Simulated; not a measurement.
# YNi5: magnetic states, part 2 of 2

The task, for YNi5: sweep the held total moment.

DFT PBEsol, scalar-relativistic, plane waves, PAW. The steps go on from the part before.

## 6. Held total moment set to 5.62 μB

The input, input.yaml:

```yaml
crystal:
  lattice:
    - [4.8829991138, 0.0, 0.0]
    - [-2.4414995569, 4.2288012792, 0.0]
    - [0.0, 0.0, 3.967]
  atoms:
    - { symbol: "Y", position: [0.0, 0.0, 0.0] }
    - { symbol: Ni, position: [0.3333333333, 0.6666666667, 0.0] }
    - { symbol: Ni, position: [0.6666666667, 0.3333333333, 0.0] }
    - { symbol: Ni, position: [0.5, 0.0, 0.5] }
    - { symbol: Ni, position: [0.5, 0.5, 0.5] }
    - { symbol: Ni, position: [0.0, 0.5, 0.5] }
basis:
  ecutwfc: 420
kpoints:
  mp_grid: { grid: [12, 12, 10] }
hamiltonian:
  xc: pbesol
scf:
  occupations: { method: gaussian, width: 0.1 }
  lower_state_search: "off"
output:
  forces: true
  stress: true
  eigenvalues: true
magnetization:
  spin_polarized: true
  initial_magnetization: 5.62
  spin_locking: { lock_magnetization: hard }
```

The run is started by

```
$ dft run input.yaml --threads 1 --pin off --max-ram 2560MiB --backend cpu --events-out ev --progress --plain --runs-dir out
```

Output, cut to the lines that bear on the results:

```text
[...]
SCF converged after 15 iterations
Stability checked in part: among states of this total moment the steps that led to this state did not find it unstable. No probe was made; neither looks for a lower state of another moment (fixed_total_moment; see scf.lower_state_search)
Magnetization: 5.6200 μB (53.3100 up, 47.6900 down)
Absolute magnetization: 5.6200 μB (∫|ρ↑−ρ↓|, with the PAW one-centre terms)
Spin contamination: 0.0276 ħ² per cell (⟨S²⟩ above its minimum at these occupations)
Per-site moments (μB) at R_I (Å): [(0.14351970126143995, 1.162920351781059), (0.9333054381931942, 1.0037614002768327), (0.9333054381931943, 1.0037614002768327), (1.042247501116971, 1.0037614002768327), (1.0422475011169696, 1.003761400276833), (1.0422475011169696, 1.0037614002768327)]
Free energy (F): -32820.105973 eV
[...]
E sigma→0 (E₀):  -32820.079819 eV
Entropy (-TS):   -0.052307 eV (-8.718 meV/atom)
Fermi energy:    15.870102 (↑ 16.652306, ↓ 15.087898) eV
[...]
--- Forces (eV/Å), atoms counted from 1 ---
  atom   1  Y      0.00000000     0.00000000     0.00000000
  atom   2  Ni     0.00000000     0.00000000     0.00000000
  atom   3  Ni     0.00000000    -0.00000000     0.00000000
  atom   4  Ni     0.00000000     0.00000000     0.00000000
  atom   5  Ni     0.00000000     0.00000000     0.00000000
  atom   6  Ni     0.00000000     0.00000000     0.00000000
[...]
--- Stress (GPa, compression-positive) ---
       -1.010779       0.000000       0.000000
        0.000000      -1.010779       0.000000
        0.000000       0.000000      -3.127360
  P = ⅓ Tr σ = -1.7163 GPa (-17.163 kbar)
--- Band table (eV; the first three rows and the last of 228) ---
[...]
```

It took 96 s on 1 thread of Arm Neoverse V1, shared host; peak memory 0.95 GiB.

Read-out: -5470.0133 eV/atom at zero smearing, pressure -1.72 GPa and no gap on the mesh. Site moments in spheres: Y +0.14, Ni +0.93 (×2), Ni +1.04 (×3) μB; cell moment 5.62 μB.

## 7. Held total moment: 7.5 μB

input.yaml, as its differences from that of step 6:

```diff
@@ -27,3 +27,3 @@
   spin_polarized: true
-  initial_magnetization: 5.62
+  initial_magnetization: 7.5
   spin_locking: { lock_magnetization: hard }
```

The run is started by

```
$ dft run input.yaml --threads 1 --pin off --max-ram 2560MiB --backend cpu --events-out ev --progress --plain --runs-dir out
```

Output, cut to the lines that bear on the results:

```text
Warning: output.stress: scf.convergence.dr2_threshold = 1e-7 eV (the SCF's general default) is looser than the 6e-10 eV advised for a printed stress (1e-10 eV for each atom of the cell: 6). What an SCF threshold leaves in a stress goes as its square root, and in the free energy as the [...]
Warning: RAYON_NUM_THREADS=1 ignored (pool sized by the plan → 1); use --threads N
[...]
[... 4 set-up lines as earlier in the session ...]
[...]
Crystal: 6 atoms, lattice volume = 81.916 Å³
Basis set: ecut = 420 eV, 1639 PW (Γ), exchange–correlation on 72×72×54 points (8 copies of the dense FFT grid, shifted against one another)
Bands: 66, of which v1, the nominal top of the filled ones, is band 51 counted from 1 (50 counted from 0)
[... 2 set-up lines as earlier in the session ...]
[...]
Spin contamination: 0.0189 ħ² per cell (⟨S²⟩ above its minimum at these occupations)
Per-site moments (μB) at R_I (Å): [(0.3122611605865853, 1.162920351781059), (1.1819000229715182, 1.0037614002768327), (1.1819000229715189, 1.0037614002768327), (1.2710079510734038, 1.0037614002768327), (1.2710079510734031, 1.003761400276833), (1.2710079510734031, 1.0037614002768327)]
Free energy (F): -32818.353155 eV
[...]
E sigma→0 (E₀):  -32818.322784 eV
Entropy (-TS):   -0.060741 eV (-10.124 meV/atom)
Fermi energy:    15.931941 (↑ 17.036025, ↓ 14.827858) eV
[...]
--- Forces (eV/Å), atoms counted from 1 ---
  atom   1  Y      0.00000000     0.00000000     0.00000000
  atom   2  Ni     0.00000000    -0.00000000     0.00000000
  atom   3  Ni     0.00000000     0.00000000     0.00000000
  atom   4  Ni     0.00000000     0.00000000     0.00000000
  atom   5  Ni     0.00000000     0.00000000     0.00000000
  atom   6  Ni     0.00000000     0.00000000     0.00000000
[...]
--- Stress (GPa, compression-positive) ---
        2.586647      -0.000000       0.000000
       -0.000000       2.586647       0.000000
        0.000000       0.000000       0.055233
  P = ⅓ Tr σ = 1.7428 GPa (17.428 kbar)
--- Band table (eV; the first three rows and the last of 228) ---
[...]
```

Run time: 1.9 min. Hardware: 1 thread of Arm Neoverse V1, shared host; peak memory 0.96 GiB.

Read-out: -5469.7205 eV/atom at zero smearing, pressure 1.74 GPa and no gap on the mesh. Site moments in spheres: Y +0.31, Ni +1.18 (×2), Ni +1.27 (×3) μB; cell moment 7.50 μB.

## 8. Held total moment set to 9.38 μB

input.yaml, as its differences from that of step 7:

```diff
@@ -27,3 +27,3 @@
   spin_polarized: true
-  initial_magnetization: 7.5
+  initial_magnetization: 9.38
   spin_locking: { lock_magnetization: hard }
```

The run is started by

```
$ dft run input.yaml --threads 1 --pin off --max-ram 2560MiB --backend cpu --events-out ev --progress --plain --runs-dir out
```

Output, cut to the lines that bear on the results:

```text
[...]
SCF converged after 18 iterations
Stability checked in part: among states of this total moment the steps that led to this state did not find it unstable. No probe was made; neither looks for a lower state of another moment (fixed_total_moment; see scf.lower_state_search)
an eigenvalue changed by more than its tolerance at an iteration that met the thresholds in force, so the SCF went on 2 times, its first undamped step at iteration 16: the last check found none over its tolerance
Magnetization: 9.3800 μB (55.1900 up, 45.8100 down)
Absolute magnetization: 9.3800 μB (∫|ρ↑−ρ↓|, with the PAW one-centre terms)
Spin contamination: 0.0133 ħ² per cell (⟨S²⟩ above its minimum at these occupations)
Per-site moments (μB) at R_I (Å): [(0.4692279655740945, 1.162920351781059), (1.419919047845037, 1.0037614002768327), (1.4199190478450374, 1.0037614002768327), (1.4878233579498017, 1.0037614002768327), (1.4878233579498015, 1.003761400276833), (1.4878233579498017, 1.0037614002768327)]
Free energy (F): -32815.819886 eV
[...]
E sigma→0 (E₀):  -32815.784897 eV
Entropy (-TS):   -0.069978 eV (-11.663 meV/atom)
Fermi energy:    16.182668 (↑ 17.820853, ↓ 14.544483) eV
[...]
--- Forces (eV/Å), atoms counted from 1 ---
  atom   1  Y      0.00000000     0.00000000     0.00000000
  atom   2  Ni     0.00000000    -0.00000000     0.00000000
  atom   3  Ni     0.00000000     0.00000000     0.00000000
  atom   4  Ni    -0.00000000    -0.00000000     0.00000000
  atom   5  Ni    -0.00000000     0.00000000     0.00000000
  atom   6  Ni     0.00000000    -0.00000000     0.00000000
[...]
--- Stress (GPa, compression-positive) ---
        7.529647       0.000000       0.000000
        0.000000       7.529647       0.000000
        0.000000       0.000000       3.412425
  P = ⅓ Tr σ = 6.1572 GPa (61.572 kbar)
--- Band table (eV; the first three rows and the last of 228) ---
[...]
```

Run time: 2.5 min. Hardware: 1 thread of Arm Neoverse V1, shared host; peak memory 0.99 GiB.

Read-out: -5469.2975 eV/atom at zero smearing, pressure 6.16 GPa and no gap on the mesh. Site moments in spheres: Y +0.47, Ni +1.42 (×2), Ni +1.49 (×3) μB; cell moment 9.38 μB.

## 9. Held total moment set to 11.25 μB

input.yaml, as its differences from that of step 8:

```diff
@@ -27,3 +27,3 @@
   spin_polarized: true
-  initial_magnetization: 9.38
+  initial_magnetization: 11.25
   spin_locking: { lock_magnetization: hard }
```

The run is started by

```
$ dft run input.yaml --threads 1 --pin off --max-ram 2560MiB --backend cpu --events-out ev --progress --plain --runs-dir out
```

Output, cut to the lines that bear on the results:

```text
Warning: output.stress: scf.convergence.dr2_threshold = 1e-7 eV (the SCF's general default) is looser than the 6e-10 eV advised for a printed stress (1e-10 eV for each atom of the cell: 6). What an SCF threshold leaves in a stress goes as its square root, and in the free energy as the [...]
Warning: RAYON_NUM_THREADS=1 ignored (pool sized by the plan → 1); use --threads N
[...]
[... 4 set-up lines as earlier in the session ...]
[...]
Crystal: 6 atoms, lattice volume = 81.916 Å³
Basis set: ecut = 420 eV, 1639 PW (Γ), exchange–correlation on 72×72×54 points (8 copies of the dense FFT grid, shifted against one another)
Bands: 68, of which v1, the nominal top of the filled ones, is band 51 counted from 1 (50 counted from 0)
[... 2 set-up lines as earlier in the session ...]
[...]
Spin contamination: 0.0102 ħ² per cell (⟨S²⟩ above its minimum at these occupations)
Per-site moments (μB) at R_I (Å): [(0.6731198121662474, 1.162920351781059), (1.6597474242824317, 1.0037614002768327), (1.6597474242824313, 1.0037614002768327), (1.676866150953139, 1.0037614002768327), (1.6768661509531386, 1.003761400276833), (1.676866150953138, 1.0037614002768327)]
Free energy (F): -32812.275589 eV
[...]
E sigma→0 (E₀):  -32812.237176 eV
Entropy (-TS):   -0.076826 eV (-12.804 meV/atom)
Fermi energy:    16.445769 (↑ 18.666721, ↓ 14.224816) eV
[...]
--- Forces (eV/Å), atoms counted from 1 ---
  atom   1  Y      0.00000000    -0.00000000     0.00000000
  atom   2  Ni     0.00000000    -0.00000000     0.00000000
  atom   3  Ni     0.00000000     0.00000000     0.00000000
  atom   4  Ni     0.00000000     0.00000000     0.00000000
  atom   5  Ni     0.00000000    -0.00000000     0.00000000
  atom   6  Ni    -0.00000000    -0.00000000     0.00000000
[...]
--- Stress (GPa, compression-positive) ---
       14.768210       0.000000       0.000000
        0.000000      14.768210       0.000000
        0.000000       0.000000       5.391848
  P = ⅓ Tr σ = 11.6428 GPa (116.428 kbar)
--- Band table (eV; the first three rows and the last of 228) ---
[...]
```

Wall time 2.8 min (1 thread of Arm Neoverse V1, shared host); peak memory 1 GiB.

Result: -5468.7062 eV/atom at zero smearing, pressure 11.64 GPa and no gap on the mesh. Site moments in spheres: Y +0.67, Ni +1.66 (×2), Ni +1.68 (×3) μB; cell moment 11.25 μB.

## 10. Held total moment set to 13.12 μB

input.yaml, as its differences from that of step 9:

```diff
@@ -27,3 +27,3 @@
   spin_polarized: true
-  initial_magnetization: 11.25
+  initial_magnetization: 13.12
   spin_locking: { lock_magnetization: hard }
```

The run is started by

```
$ dft run input.yaml --threads 1 --pin off --max-ram 2560MiB --backend cpu --events-out ev --progress --plain --runs-dir out
```

Output, cut to the lines that bear on the results:

```text
Warning: output.stress: scf.convergence.dr2_threshold = 1e-7 eV (the SCF's general default) is looser than the 6e-10 eV advised for a printed stress (1e-10 eV for each atom of the cell: 6). What an SCF threshold leaves in a stress goes as its square root, and in the free energy as the [...]
Warning: RAYON_NUM_THREADS=1 ignored (pool sized by the plan → 1); use --threads N
[...]
[... 4 set-up lines as earlier in the session ...]
[...]
Crystal: 6 atoms, lattice volume = 81.916 Å³
Basis set: ecut = 420 eV, 1639 PW (Γ), exchange–correlation on 72×72×54 points (8 copies of the dense FFT grid, shifted against one another)
Bands: 69, of which v1, the nominal top of the filled ones, is band 51 counted from 1 (50 counted from 0)
[... 2 set-up lines as earlier in the session ...]
[...]
Spin contamination: 0.0091 ħ² per cell (⟨S²⟩ above its minimum at these occupations)
Per-site moments (μB) at R_I (Å): [(0.9130586801040343, 1.162920351781059), (1.9042006444142325, 1.0037614002768327), (1.904200644414233, 1.0037614002768327), (1.8484329633184249, 1.0037614002768327), (1.848432963318426, 1.003761400276833), (1.8484329633184249, 1.0037614002768327)]
Free energy (F): -32807.358258 eV
[...]
E sigma→0 (E₀):  -32807.322289 eV
Entropy (-TS):   -0.071937 eV (-11.990 meV/atom)
Fermi energy:    16.902673 (↑ 19.966120, ↓ 13.839225) eV
[...]
--- Forces (eV/Å), atoms counted from 1 ---
  atom   1  Y      0.00000000     0.00000000     0.00000000
  atom   2  Ni     0.00000000     0.00000000     0.00000000
  atom   3  Ni     0.00000000    -0.00000000     0.00000000
  atom   4  Ni     0.00000000    -0.00000000     0.00000000
  atom   5  Ni     0.00000000     0.00000000     0.00000000
  atom   6  Ni     0.00000000     0.00000000     0.00000000
[...]
--- Stress (GPa, compression-positive) ---
       21.939816       0.000000       0.000000
        0.000000      21.939816       0.000000
        0.000000       0.000000      12.540390
  P = ⅓ Tr σ = 18.8067 GPa (188.067 kbar)
--- Band table (eV; the first three rows and the last of 228) ---
[...]
```

Wall time 2.1 min (1 thread of Arm Neoverse V1, shared host); peak memory 1.1 GiB.

This run gives -5467.8870 eV/atom at zero smearing, pressure 18.81 GPa and no gap on the mesh. Site moments in spheres: Y +0.91, Ni +1.90 (×2), Ni +1.85 (×3) μB; cell moment 13.12 μB.

## 11. Held total moment: 15 μB

input.yaml, as its differences from that of step 10:

```diff
@@ -27,3 +27,3 @@
   spin_polarized: true
-  initial_magnetization: 13.12
+  initial_magnetization: 15.0
   spin_locking: { lock_magnetization: hard }
```

The run is started by

```
$ dft run input.yaml --threads 1 --pin off --max-ram 2560MiB --backend cpu --events-out ev --progress --plain --runs-dir out
```

Output, cut to the lines that bear on the results:

```text
[...]
SCF converged after 17 iterations
Stability checked in part: among states of this total moment the steps that led to this state did not find it unstable. No probe was made; neither looks for a lower state of another moment (fixed_total_moment; see scf.lower_state_search)
Magnetization: 15.0000 μB (58.0000 up, 43.0000 down)
Absolute magnetization: 15.0000 μB (∫|ρ↑−ρ↓|, with the PAW one-centre terms)
Spin contamination: 0.0081 ħ² per cell (⟨S²⟩ above its minimum at these occupations)
Per-site moments (μB) at R_I (Å): [(1.094059460927328, 1.162920351781059), (2.1297439831315916, 1.0037614002768327), (2.1297439831315925, 1.0037614002768327), (2.0517432755424028, 1.0037614002768327), (2.0517432755424054, 1.003761400276833), (2.051743275542404, 1.0037614002768327)]
Free energy (F): -32800.937178 eV
[...]
E sigma→0 (E₀):  -32800.908006 eV
Entropy (-TS):   -0.058343 eV (-9.724 meV/atom)
Fermi energy:    17.133729 (↑ 20.837083, ↓ 13.430375) eV
[...]
--- Forces (eV/Å), atoms counted from 1 ---
  atom   1  Y      0.00000000     0.00000000     0.00000000
  atom   2  Ni     0.00000000     0.00000000     0.00000000
  atom   3  Ni     0.00000000    -0.00000000     0.00000000
  atom   4  Ni     0.00000000    -0.00000000     0.00000000
  atom   5  Ni    -0.00000000     0.00000000     0.00000000
  atom   6  Ni     0.00000000     0.00000000     0.00000000
[...]
--- Stress (GPa, compression-positive) ---
       31.488805       0.000000       0.000000
        0.000000      31.488805       0.000000
        0.000000       0.000000      22.548600
  P = ⅓ Tr σ = 28.5087 GPa (285.087 kbar)
--- Band table (eV; the first three rows and the last of 228) ---
[...]
```

Run time: 2 min. Hardware: 1 thread of Arm Neoverse V1, shared host; peak memory 1 GiB.

This run gives -5466.8180 eV/atom at zero smearing, pressure 28.51 GPa and no gap on the mesh. Site moments in spheres: Y +1.09, Ni +2.13 (×2), Ni +2.05 (×3) μB; cell moment 15.00 μB.

## 12. What the held total moment changes

The total moment of the cell is held at each value, at fixed atoms.

| held moment (μB/cell) | energy above the lowest (meV/atom) | pressure (GPa) |
| --- | --- | --- |
| 0.00 | 3.18 | -7.6 |
| 1.88 | 0.00 | -7.0 |
| 3.75 | 85.3 | -5.0 |
| 5.62 | 283 | -1.7 |
| 7.50 | 576 | 1.7 |
| 9.38 | 999 | 6.2 |
| 11.25 | 1590 | 11.6 |
| 13.12 | 2409 | 18.8 |
| 15.00 | 3478 | 28.5 |

## 13. What came out

This closing draws on all 2 parts.

| quantity | value |
| --- | --- |
| held moment of lowest energy | 1.88 μB/cell |

**Reading.** The energy is lowest at 1.88 μB per cell on this grid, 3.18 meV/atom under the state without net moment. The pressure climbs by 36.1 GPa from the first to the last point: a larger moment wants a larger cell.
